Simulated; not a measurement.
# HfH3F: what a guessed cell relaxes into, part 2 of 2

Where does this trial cell of HfH3F go when cell and atoms are let free?

DFT PBE, scalar-relativistic, plane waves, PAW.

**4. Relaxation on the finer mesh**

The end of the coarse run is made exact in the group found at a tolerance of 0.06 Å and reduced to its primitive cell.

input.yaml

```yaml
crystal:
  lattice:
    - [3.4838729972, 0.0, 0.0]
    - [0.0, 3.4838729972, 0.0]
    - [0.0, 0.0, 3.4838729972]
  atoms:
    - { symbol: Hf, position: [0.5, 0.5, 0.5] }
    - { symbol: H, position: [0.5, 0.0, 0.0] }
    - { symbol: H, position: [0.0, 0.5, 0.0] }
    - { symbol: H, position: [0.0, 0.0, 0.5] }
    - { symbol: F, position: [0.0, 0.0, 0.0] }
basis:
  ecutwfc: 420
kpoints:
  mp_grid: { grid: [12, 12, 12] }
hamiltonian:
  xc: pbe
scf:
  occupations: { method: gaussian, width: 0.1 }
output:
  forces: true
  stress: true
  eigenvalues: true
relax:
  adjacent_minimum: "off"
  f_tol: 0.01
  max_steps: 80
  cell: { stress_tol: 0.05 }
```

The run is started by

```sh
> dft run input.yaml --threads 1 --pin off --max-ram 2560MiB --backend cpu --events-out ev --progress --plain --runs-dir out
```

The log of the run:

```text
Warning: RAYON_NUM_THREADS=1 ignored (pool sized by the plan → 1); use --threads N
Engine: dft, x86_64-unknown-linux-gnu
Pseudopotentials: kind: paw
Pseudopotential: Hf, paw, valence charge 26, recommended cutoff 420 eV (normal), Hf.paw
Pseudopotential: H, paw, valence charge 1, recommended cutoff 420 eV (normal), H.paw
Pseudopotential: F, paw, valence charge 7, recommended cutoff 420 eV (normal), F.paw
Functional definition: PBE
  parameter kappa = 0.804
  parameter beta = 0.06672455060314922
  exchange = pbe_x(kappa = kappa, mu = beta*pi^2/3)
  correlation = pbe_c(beta = beta)
Crystal: 5 atoms, lattice volume = 42.285 Å³
Basis set: ecut = 420 eV, 799 PW (Γ), exchange–correlation on 48×48×48 points (8 copies of the dense FFT grid, shifted against one another)
Bands: 23, of which v1, the nominal top of the filled ones, is band 18 counted from 1 (17 counted from 0)
Symmetry: 48 space group operations
Space group: Pm-3m (ITA 221), of the structure as read, at distance tolerance 3.5e-5 Å
k-points: 84 of 1728
Non-local potential: Hf, projectors of the file, l = 0: 3, l = 1: 2, l = 2: 2, l = 3: 3
Non-local potential: H, projectors of the file, l = 0: 2, l = 1: 1
Non-local potential: F, projectors of the file, l = 0: 2, l = 1: 2, l = 2: 1
PAW form: soft (Blöchl's): semilocal exchange-correlation on the pseudo side does not see the compensation charge
PAW one-centre angular grid: Hf, 590 points (default); XC on 64 Gauss nodes
PAW one-centre angular grid: H, 110 points (default); XC on 64 Gauss nodes
PAW one-centre angular grid: F, 110 points (default); XC on 64 Gauss nodes
Initial density: superposition of atomic densities (neutral atoms: chi_scale 0, normalization atom), corrected by the library's trained network
Initial wavefunctions: pseudopotential atomic-orbital guess
Functional: x = pbe(κ = 0.804, μ = 0.2195149727645171), c = pbe(β = 0.06672455060314922)
SCF iter   1: F=—  HF=-16572.363016 eV  |F-HF|=—  |Δ(HF+E_count)|=         —  Δρ=1.18e-2  dr2=4.48e-2  ethr=1.77e-3  ⟨swp⟩=4.0  Hψ=7070  notcnv=0
preconditioner: auto → Kerker (q_TF=auto, 2.656 Å⁻¹)  [metal: Δε(μ)=0.024 eV  Ē_g=16.485 eV  σ=0.100 eV  W_gap=0.14  n_scr=18 (ndim 8)  ℏωp=33.3 eV  f_vac=0.000  D(μ)=2.14/eV (n_scr^D=18)]
SCF iter   2: F=—  HF=-16572.358193 eV  |F-HF|=—  |Δ(HF+E_count)|=   4.82e-3  Δρ=5.32e-3  dr2=1.01e-2  ethr=1.24e-4  ⟨swp⟩=1.1  Hψ=2621  notcnv=0
SCF iter   3: F=—  HF=-16572.357169 eV  |F-HF|=—  |Δ(HF+E_count)|=   1.02e-3  Δρ=1.45e-3  dr2=8.09e-4  ethr=2.81e-5  ⟨swp⟩=2.2  Hψ=2445  notcnv=0
SCF iter   4: F=—  HF=-16572.357152 eV  |F-HF|=—  |Δ(HF+E_count)|=   1.77e-5  Δρ=6.50e-4  dr2=2.18e-4  ethr=2.25e-6  ⟨swp⟩=2.1  Hψ=3350  notcnv=0
SCF iter   5: F=—  HF=-16572.356950 eV  |F-HF|=—  |Δ(HF+E_count)|=   2.02e-4  Δρ=2.01e-4  dr2=1.61e-5  ethr=6.05e-7  ⟨swp⟩=2.0  Hψ=3389  notcnv=0
SCF iter   6: F=—  HF=-16572.357163 eV  |F-HF|=—  |Δ(HF+E_count)|=   2.13e-4  Δρ=3.87e-5  dr2=5.51e-7  ethr=4.47e-8  ⟨swp⟩=2.0  Hψ=3400  notcnv=0
SCF iter   7: F=-16572.357162 eV  HF=-16572.357162 eV  |F-HF|=5.11e-9  |Δ(HF+E_count)|=   1.28e-7  Δρ=8.88e-6  dr2=1.87e-8  ethr=2.78e-10  ⟨swp⟩=6.5  Hψ=8461  notcnv=0
SCF 1 converged in 7 iterations: F = -16572.357162 eV  dr2 = 1.87e-8
relax step   1: F+E_penalty+E_count = -16572.35716241 eV  Δ(F+E_penalty+E_count) = +0.000e0 eV  max|allowed force component| = 4.384e-29 eV/Å  Δτ_max = 0.0000 Å  P = -0.105 GPa  Ω = 42.285 Å³  (7 SCF iters, dr2 threshold 1.00e-7 eV, accepted)
Crystal: 5 atoms, lattice volume = 42.195 Å³
Initial density: handed on by an earlier stage of this run
Initial wavefunctions: those handed on with the density
iter 1 solved again at ethr=1.53e-6 eV; its pass at ethr=3.10e-3 eV (dr2=5.50e-4 eV) is discarded
SCF iter   1: F=—  HF=-16572.357271 eV  |F-HF|=—  |Δ(HF+E_count)|=         —  Δρ=9.36e-4  dr2=5.50e-4  ethr=1.53e-6  ⟨swp⟩=1.0  Hψ=7396  notcnv=0
preconditioner: auto → Kerker (q_TF=auto, 2.657 Å⁻¹)  [metal: Δε(μ)=0.011 eV  Ē_g=16.514 eV  σ=0.100 eV  W_gap=0.06  n_scr=18 (ndim 8)  ℏωp=33.3 eV  f_vac=0.000  D(μ)=2.06/eV (n_scr^D=18)]
SCF iter   2: F=—  HF=-16572.357216 eV  |F-HF|=—  |Δ(HF+E_count)|=   5.51e-5  Δρ=4.21e-4  dr2=1.53e-4  ethr=1.53e-6  ⟨swp⟩=1.0  Hψ=1932  notcnv=0
SCF iter   3: F=—  HF=-16572.357190 eV  |F-HF|=—  |Δ(HF+E_count)|=   2.57e-5  Δρ=1.01e-4  dr2=8.70e-6  ethr=4.25e-7  ⟨swp⟩=1.3  Hψ=1982  notcnv=0
SCF iter   4: F=—  HF=-16572.357388 eV  |F-HF|=—  |Δ(HF+E_count)|=   1.98e-4  Δρ=5.34e-5  dr2=8.07e-7  ethr=2.42e-8  ⟨swp⟩=2.0  Hψ=3449  notcnv=0
SCF iter   5: F=—  HF=-16572.357387 eV  |F-HF|=—  |Δ(HF+E_count)|=   9.20e-7  Δρ=2.03e-5  dr2=7.90e-8  ethr=2.24e-9  ⟨swp⟩=2.0  Hψ=3008  notcnv=0
SCF iter   6: F=-16572.357387 eV  HF=-16572.357387 eV  |F-HF|=9.17e-10  |Δ(HF+E_count)|=   4.27e-8  Δρ=2.54e-6  dr2=1.74e-9  ethr=7.62e-11  ⟨swp⟩=4.0  Hψ=6737  notcnv=0
SCF 2 converged in 6 iterations: F = -16572.357387 eV  dr2 = 1.74e-9
relax step   2: F+E_penalty+E_count = -16572.35738740 eV  Δ(F+E_penalty+E_count) = -2.250e-4 eV  max|allowed force component| = 2.862e-29 eV/Å  Δτ_max = 0.0000 Å  P = +0.119 GPa  Ω = 42.195 Å³  energy of the carried Pulay correction = +2.289e-4 eV  (6 SCF iters, dr2 threshold 2.74e-8 eV, rejected (line search))
Crystal: 5 atoms, lattice volume = 42.243 Å³
iter 1 solved again at ethr=4.40e-7 eV; its pass at ethr=3.10e-3 eV (dr2=1.58e-4 eV) is discarded
SCF iter   1: F=—  HF=-16572.357114 eV  |F-HF|=—  |Δ(HF+E_count)|=         —  Δρ=5.03e-4  dr2=1.59e-4  ethr=4.40e-7  ⟨swp⟩=1.0  Hψ=7393  notcnv=0
preconditioner: auto → Kerker (q_TF=auto, 2.657 Å⁻¹)  [metal: Δε(μ)=0.017 eV  Ē_g=16.512 eV  σ=0.100 eV  W_gap=0.09  n_scr=18 (ndim 8)  ℏωp=33.3 eV  f_vac=0.000  D(μ)=2.08/eV (n_scr^D=18)]
SCF iter   2: F=—  HF=-16572.357099 eV  |F-HF|=—  |Δ(HF+E_count)|=   1.51e-5  Δρ=2.26e-4  dr2=4.40e-5  ethr=4.40e-7  ⟨swp⟩=1.0  Hψ=1932  notcnv=0
SCF iter   3: F=—  HF=-16572.357289 eV  |F-HF|=—  |Δ(HF+E_count)|=   1.90e-4  Δρ=5.43e-5  dr2=2.32e-6  ethr=1.22e-7  ⟨swp⟩=1.7  Hψ=2032  notcnv=0
SCF iter   4: F=—  HF=-16572.357284 eV  |F-HF|=—  |Δ(HF+E_count)|=   4.94e-6  Δρ=3.02e-5  dr2=2.58e-7  ethr=6.44e-9  ⟨swp⟩=2.0  Hψ=3390  notcnv=0
SCF iter   5: F=—  HF=-16572.357283 eV  |F-HF|=—  |Δ(HF+E_count)|=   2.47e-7  Δρ=1.13e-5  dr2=3.12e-8  ethr=7.16e-10  ⟨swp⟩=2.0  Hψ=2987  notcnv=0
SCF iter   6: F=—  HF=-16572.357283 eV  |F-HF|=—  |Δ(HF+E_count)|=   5.23e-9  Δρ=2.02e-6  dr2=1.29e-9  ethr=8.66e-11  ⟨swp⟩=2.1  Hψ=2949  notcnv=0
SCF iter   7: F=—  HF=-16572.357283 eV  |F-HF|=—  |Δ(HF+E_count)|=  6.08e-10  Δρ=5.28e-7  dr2=6.35e-11  ethr=3.59e-12  ⟨swp⟩=2.0  Hψ=3430  notcnv=0
SCF iter   8: F=-16572.357283 eV  HF=-16572.357283 eV  |F-HF|=0.00e0  |Δ(HF+E_count)|=  1.09e-11  Δρ=1.12e-7  dr2=3.85e-12  ethr=1.00e-12  ⟨swp⟩=4.3  Hψ=6851  notcnv=0
SCF 3 converged in 8 iterations: F = -16572.357283 eV  dr2 = 3.85e-12
relax step   3: F+E_penalty+E_count = -16572.35728340 eV  Δ(F+E_penalty+E_count) = -1.210e-4 eV  max|allowed force component| = 4.380e-29 eV/Å  Δτ_max = 0.0000 Å  P = +0.000 GPa  Ω = 42.243 Å³  energy of the carried Pulay correction = +1.073e-4 eV  (8 SCF iters, accepted)
Initial wavefunctions: pseudopotential atomic-orbital guess (no wavefunctions were taken with the density)
iter 1 solved again at ethr=6.87e-9 eV; its pass at ethr=3.10e-3 eV (dr2=2.47e-6 eV) is discarded
SCF iter   1: F=—  HF=-16572.357006 eV  |F-HF|=—  |Δ(HF+E_count)|=         —  Δρ=1.14e-5  dr2=2.42e-8  ethr=6.87e-9  ⟨swp⟩=3.1  Hψ=13047  notcnv=0
preconditioner: auto → Kerker (q_TF=auto, 2.657 Å⁻¹)  [metal: Δε(μ)=0.015 eV  Ē_g=16.512 eV  σ=0.100 eV  W_gap=0.08  n_scr=18 (ndim 8)  ℏωp=33.3 eV  f_vac=0.000  D(μ)=2.07/eV (n_scr^D=18)]
SCF iter   2: F=—  HF=-16572.357204 eV  |F-HF|=—  |Δ(HF+E_count)|=   1.98e-4  Δρ=4.15e-6  dr2=3.77e-9  ethr=6.72e-11  ⟨swp⟩=2.8  Hψ=3503  notcnv=0
SCF iter   3: F=—  HF=-16572.357204 eV  |F-HF|=—  |Δ(HF+E_count)|=   1.08e-9  Δρ=2.85e-6  dr2=1.95e-9  ethr=1.05e-11  ⟨swp⟩=1.0  Hψ=1932  notcnv=0
SCF iter   4: F=—  HF=-16572.357204 eV  |F-HF|=—  |Δ(HF+E_count)|=  7.64e-10  Δρ=4.15e-7  dr2=7.95e-11  ethr=5.41e-12  ⟨swp⟩=2.0  Hψ=2422  notcnv=0
iter 5 did not close the SCF: its close was put off for the readings that it lacked (scf_convergence_deferred on its scf_iter line)
SCF iter   5: F=-16572.357204 eV  HF=-16572.357204 eV  |F-HF|=7.28e-12  |Δ(HF+E_count)|=  3.64e-12  Δρ=2.07e-7  dr2=1.96e-11  ethr=1.00e-12  ⟨swp⟩=1.0  Hψ=1932  notcnv=0
iter 6 did not close the SCF: its close was put off for the readings that it lacked (scf_convergence_deferred on its scf_iter line)
SCF iter   6: F=-16572.357204 eV  HF=-16572.357204 eV  |F-HF|=0.00e0  |Δ(HF+E_count)|=  3.64e-12  Δρ=7.96e-8  dr2=3.09e-12  ethr=1.00e-12  ⟨swp⟩=1.0  Hψ=1932  notcnv=0
iter 7 did not close the SCF: its close was put off for the readings that it lacked (scf_convergence_deferred on its scf_iter line)
SCF iter   7: F=-16572.357204 eV  HF=-16572.357204 eV  |F-HF|=0.00e0  |Δ(HF+E_count)|=    0.00e0  Δρ=1.73e-8  dr2=6.13e-14  ethr=1.00e-12  ⟨swp⟩=1.0  Hψ=1932  notcnv=0
iter 8 did not close the SCF: its close was put off for the readings that it lacked (scf_convergence_deferred on its scf_iter line)
SCF iter   8: F=-16572.357204 eV  HF=-16572.357204 eV  |F-HF|=7.28e-12  |Δ(HF+E_count)|=    0.00e0  Δρ=5.13e-9  dr2=9.02e-15  ethr=1.00e-12  ⟨swp⟩=1.0  Hψ=1932  notcnv=0
SCF iter   9: F=-16572.357204 eV  HF=-16572.357204 eV  |F-HF|=3.64e-12  |Δ(HF+E_count)|=  3.64e-12  Δρ=1.05e-9  dr2=3.20e-16  ethr=1.00e-12  ⟨swp⟩=1.1  Hψ=4243  notcnv=0
SCF 4 converged in 9 iterations: F = -16572.357204 eV  dr2 = 3.20e-16
relax step   4: F+E_penalty+E_count = -16572.35720441 eV  Δ(F+E_penalty+E_count) = +7.899e-5 eV  max|allowed force component| = 1.849e-29 eV/Å  Δτ_max = 0.0000 Å  P = -0.004 GPa  Ω = 42.243 Å³  stress off target by 4.26e-3 GPa  SCF on the basis re-selected at this cell (its energy is not comparable with the rows above)  (9 SCF iters)
basis re-selected at this cell: Δ(F+E_penalty+E_count) = +7.899e-5 eV, ΔP = -0.004 GPa vs the last step (what re-selecting the basis moved, of the pressure what is left beyond the Pulay correction that the steps carried, after the strain that the cell walked since its last selection, with what the two solves' SCF thresholds leave and, on support functions, any second-order correction that the steps lacked; it is no measure of the basis error at this ecutwfc). This SCF's stress stands 4.26e-3 GPa from its target on what of the cell is left free (relax.cell.stress_tol is 5.00e-2 GPa) and its largest allowed force component is 1.85e-29 eV/Å (relax.f_tol is 1.00e-2 eV/Å): within both
SCF converged after 9 iterations
Free energy (F): -16572.357204 eV
Harris-Foulkes:  -16572.357204 eV  (|F-HF|=3.64e-12)
Internal energy: -16572.346841 eV  (E = F + TS)
E sigma→0 (E₀):  -16572.352023 eV
Entropy (-TS):   -0.010363 eV (-2.073 meV/atom)
Fermi energy:    12.673599 eV
--- Per-component energies (eV) ---
  E_band       = -147.460604
  E_kinetic    = 662.846168
  E_local      = -6316.797175  (includes V_loc(G=0)·N_el)
  E_nonlocal   = -1167.791100
  E_hartree    = 2855.562546
  E_xc         = -402.950894
  E_vxc        = -398.562969  (∫ρ·V_xc dr)
  E_paw        = -7126.228160  (= ΣΔE_a)
  E_vpaw       = 1361.720334  (= ΣTr[D̂ρ^β])
  E_aug_tail   = -0.000953  (compensation charges beyond the density's cutoff)
  E_ewald      = -5076.987274
  E_smearing   = -0.010363  (= −TS)
  E_closure    = 0.000000  (closes the sum)
  Σ components = -16572.357204   (vs F -16572.357204, Δ=0.00e0)
--- Forces (eV/Å), atoms counted from 1 ---
  atom   1  Hf    -0.00000000    -0.00000000     0.00000000
  atom   2  H      0.00000000     0.00000000     0.00000000
  atom   3  H      0.00000000    -0.00000000    -0.00000000
  atom   4  H      0.00000000     0.00000000     0.00000000
  atom   5  F     -0.00000000     0.00000000    -0.00000000
  max |Σ_I F_I| component: 2.32e-29 eV/Å
--- Stress (GPa, compression-positive) ---
       -0.004257       0.000000       0.000000
        0.000000      -0.004257      -0.000000
        0.000000      -0.000000      -0.004257
  P = ⅓ Tr σ = -0.0043 GPa (-0.043 kbar)
--- Band table (eV; the first three rows and the last of 84) ---
  k-point 0: bands = ["-50.5480", "-19.0453", "-19.0453", "-19.0453", "-11.3875", "-0.5518", "-0.5419", "-0.5419", "-0.5419", "-0.5142", "-0.5142", "-0.5142", "5.2825", "7.1734", "7.1734", "7.1734", "9.1042", "9.1042", "15.5557", "15.5557", "15.5557", "16.4232", "16.4232"]
  k-point 1: bands = ["-50.5477", "-19.0571", "-19.0443", "-19.0443", "-11.3780", "-0.5520", "-0.5426", "-0.5414", "-0.5414", "-0.5154", "-0.5138", "-0.5138", "5.1859", "7.1153", "7.1693", "7.1693", "9.1805", "9.4020", "15.4603", "15.4603", "15.5692", "16.1637", "16.5008"]
  k-point 2: bands = ["-50.5467", "-19.0894", "-19.0417", "-19.0417", "-11.3520", "-0.5524", "-0.5444", "-0.5402", "-0.5402", "-0.5187", "-0.5126", "-0.5126", "4.8870", "7.1587", "7.1587", "7.1760", "9.4092", "10.0379", "15.2223", "15.2223", "15.4857", "15.6064", "16.6947"]
  k-point 83: bands = ["-50.5324", "-19.1705", "-19.1705", "-19.1705", "-11.0862", "-0.5573", "-0.5299", "-0.5299", "-0.5299", "-0.5225", "-0.5225", "-0.5225", "4.5524", "4.5524", "4.5524", "12.3442", "12.3442", "12.3442", "15.8189", "15.8189", "15.8189", "16.8653", "16.8653"]
--- Relaxed structure (3 steps of the walk, 2 accepted, 1 SCFs on fresh bases) ---
  F+E_penalty+E_count = -16572.35720441 eV   max|allowed force component| = 1.849e-29 eV/Å   (the final SCF, on the basis selected at the relaxed cell)
  cell:  # Å, volume = 42.2431 Å³
    - [3.4827189872236937, -3.209883240645393e-35, -3.209883240645393e-35]
    - [-3.209883240645393e-35, 3.4827189872236937, 0.0]
    - [-3.209883240645393e-35, 0.0, 3.4827189872236937]
  atoms:
    - { symbol: Hf, position: [0.5, 0.5, 0.5] }
    - { symbol: H, position: [0.5, 4.902050935662344e-47, 2.8491003618405283e-47] }
    - { symbol: H, position: [-8.128345217214633e-47, 0.5, 2.4301052962512494e-47] }
    - { symbol: H, position: [-1.843539458786092e-47, -5.572482834507176e-47, 0.5] }
    - { symbol: F, position: [-1.65079566676378e-46, 7.625502826167715e-47, -1.7597314214233188e-47] }
```

It took 21 s on 1 thread of Intel Xeon Platinum 8259CL at 2.50GHz (Skylake/Cascade Lake), shared host; peak memory 0.44 GiB.

Step by step:

| step | energy from step 1 (eV/cell) | largest force component (eV/Å) | pressure (GPa) | volume (Å³) |
| --- | --- | --- | --- | --- |
| 1 | 0.0000 | 0.0000 | -0.10 | 42.29 |
| 2 | -0.0002 | 0.0000 | 0.12 | 42.20 |
| 3 | -0.0001 | 0.0000 | 0.00 | 42.24 |
| 4 | 0.0000 | 0.0000 | 0.00 | 42.24 |

Step 1 is the start. Step 4 repeats the geometry before it on a plane-wave basis chosen anew for that cell, so its energy need not be comparable with the rows above. Step 2 was tried and not accepted.

|  | before | after | change |
| --- | --- | --- | --- |
| a (Å) | 3.484 | 3.483 | 0.0 % |
| b (Å) | 3.484 | 3.483 | 0.0 % |
| c (Å) | 3.484 | 3.483 | 0.0 % |
| volume (Å³/atom) | 8.46 | 8.45 | -0.1 % |
| shortest distance (Å) | 1.742 | 1.741 | 0.0 % |
| space group (0.01 Å) | Pm-3m | Pm-3m | same |

Forces and stress were held to the start's 48 operations: a distortion of lower symmetry was not tested.

**5. A run with other settings**

input.yaml, as its differences from that of step 4:

```diff
@@ -19,10 +19,12 @@
   occupations: { method: gaussian, width: 0.1 }
+  convergence: { dr2_threshold: 0.0001 }
 output:
   forces: true
+  eigenvalues: true
   stress: true
-  eigenvalues: true
 relax:
   adjacent_minimum: "off"
-  f_tol: 0.01
+  f_tol: 0.1
   max_steps: 80
   cell: { stress_tol: 0.05 }
+  max_displacement: 0.1
```

The run is started by

```sh
> dft run input.yaml --threads 1 --pin off --max-ram 2560MiB --backend cpu --events-out ev --progress --plain --runs-dir out
```

The log of the run, cut to the lines that bear on the results:

```text
Warning: scf.convergence.dr2_threshold = 1e-4 eV is looser than this run's default, which is 1e-7 eV or tighter. The error in the forces grows as the threshold's square root, so leave the key out unless less accurate forces are enough
Warning: relax.cell: scf.convergence.dr2_threshold = 1e-4 eV is looser than the 5e-10 eV advised for a relaxation that steers and ends on the stress (1e-10 eV for each atom of the cell: 5). What an SCF threshold leaves in a stress goes as its square root, and in the free energy as the [...]
Warning: RAYON_NUM_THREADS=1 ignored (pool sized by the plan → 1); use --threads N
[...]
[... 5 set-up lines as earlier in the session ...]
[...]
Crystal: 5 atoms, lattice volume = 42.285 Å³
Basis set: ecut = 420 eV, 799 PW (Γ), exchange–correlation on 48×48×48 points (8 copies of the dense FFT grid, shifted against one another)
[...]
  atom   3  H     -0.00000000     0.00000000    -0.00000000
  atom   4  H     -0.00000000     0.00000000    -0.00000000
  atom   5  F      0.00000000    -0.00000000     0.00000000
[...]
--- Stress (GPa, compression-positive) ---
       -0.003831       0.000000       0.000000
        0.000000      -0.003831       0.000000
       -0.000000       0.000000      -0.003831
  P = ⅓ Tr σ = -0.0038 GPa (-0.038 kbar)
--- Band table (eV; the first three rows and the last of 84) ---
[... band rows left out ...]
[...]
--- Relaxed structure (3 steps of the walk, 2 accepted, 1 SCFs on fresh bases) ---
  F+E_penalty+E_count = -16572.35720487 eV   max|allowed force component| = 1.789e-28 eV/Å   (the final SCF, on the basis selected at the relaxed cell)
  cell:  # Å, volume = 42.2429 Å³
    - [3.482714071167442, 0.0, 0.0]
    - [0.0, 3.482714071167442, 0.0]
    - [0.0, 0.0, 3.482714071167442]
  atoms:
    - { symbol: Hf, position: [0.5000000000000001, 0.5000000000000001, 0.5000000000000001] }
    - { symbol: H, position: [0.5000000000000001, 2.8490889680187057e-47, -5.027804061209482e-48] }
    - { symbol: H, position: [-9.720421185005e-47, 0.5000000000000001, 2.0111216244837934e-47] }
    - { symbol: H, position: [-1.5586192589749397e-46, 4.525023655088534e-47, 0.5000000000000001] }
    - { symbol: F, position: [3.351869374139655e-48, 5.362990998623448e-47, 2.0111216244837934e-47] }
```

Run time: 20 s. Hardware: 1 thread of Intel Xeon Platinum 8259CL at 2.50GHz (Skylake/Cascade Lake), shared host; peak memory 0.43 GiB.

**6. A look at that input**

The program finished normally, with warnings (force scf threshold loose, stress scf threshold loose). Its log warns: «scf.convergence.dr2_threshold = 1e-4 eV is looser than this run's default, which is 1e-7 eV or tighter. The error in the forces grows as the threshold's square root ...»

The threshold asked is loose, but the program put off the close and ended at dr2 = 6.6e-13, so little accuracy was lost here.

To undo it: delete scf.convergence.dr2_threshold (the default then holds) and set relax.f_tol to 0.01.

| run | ending | energy change | pressure (GPa) | gap (eV) | force (eV/Å) | cycles | time |
| --- | --- | --- | --- | --- | --- | --- | --- |
| step 4 | converged | 0 | 0.0 | 0.00 | 0.00 | - | 21 s |
| altered | converged | 0.0 meV/atom | 0.0 | 0.00 | 0.00 | - | 20 s |

With the changed convergence setting and walk settings the energy agrees within 0.5 meV/atom.

**7. Results**

This closing draws on all 2 parts. Changes of volume or cell count from the first structure of part 1.

| quantity | value |
| --- | --- |
| symmetry at the end (tolerance 0.05 Å) | space group Pm-3m (No. 221) |
| conventional cell | a = 3.483 Å, b = 3.483 Å, c = 3.483 Å, α = 90.00°, β = 90.00°, γ = 90.00° |
| volume | 8.45 Å³/atom |
| energy over the elements (uncorrected; H, N, O, F and Cl as molecules) | +0.44 eV/atom |
| gap on the mesh | none (metal) |

In words: The space group Pm-3m (No. 221) is kept, and the volume per atom shrinks by 10.2 % from the first guess. With a positive formation energy it can't be a ground state. No finished test with a distortion of lower symmetry is shown, so the end may be a saddle point. Spin-orbit coupling is left out for Hf.
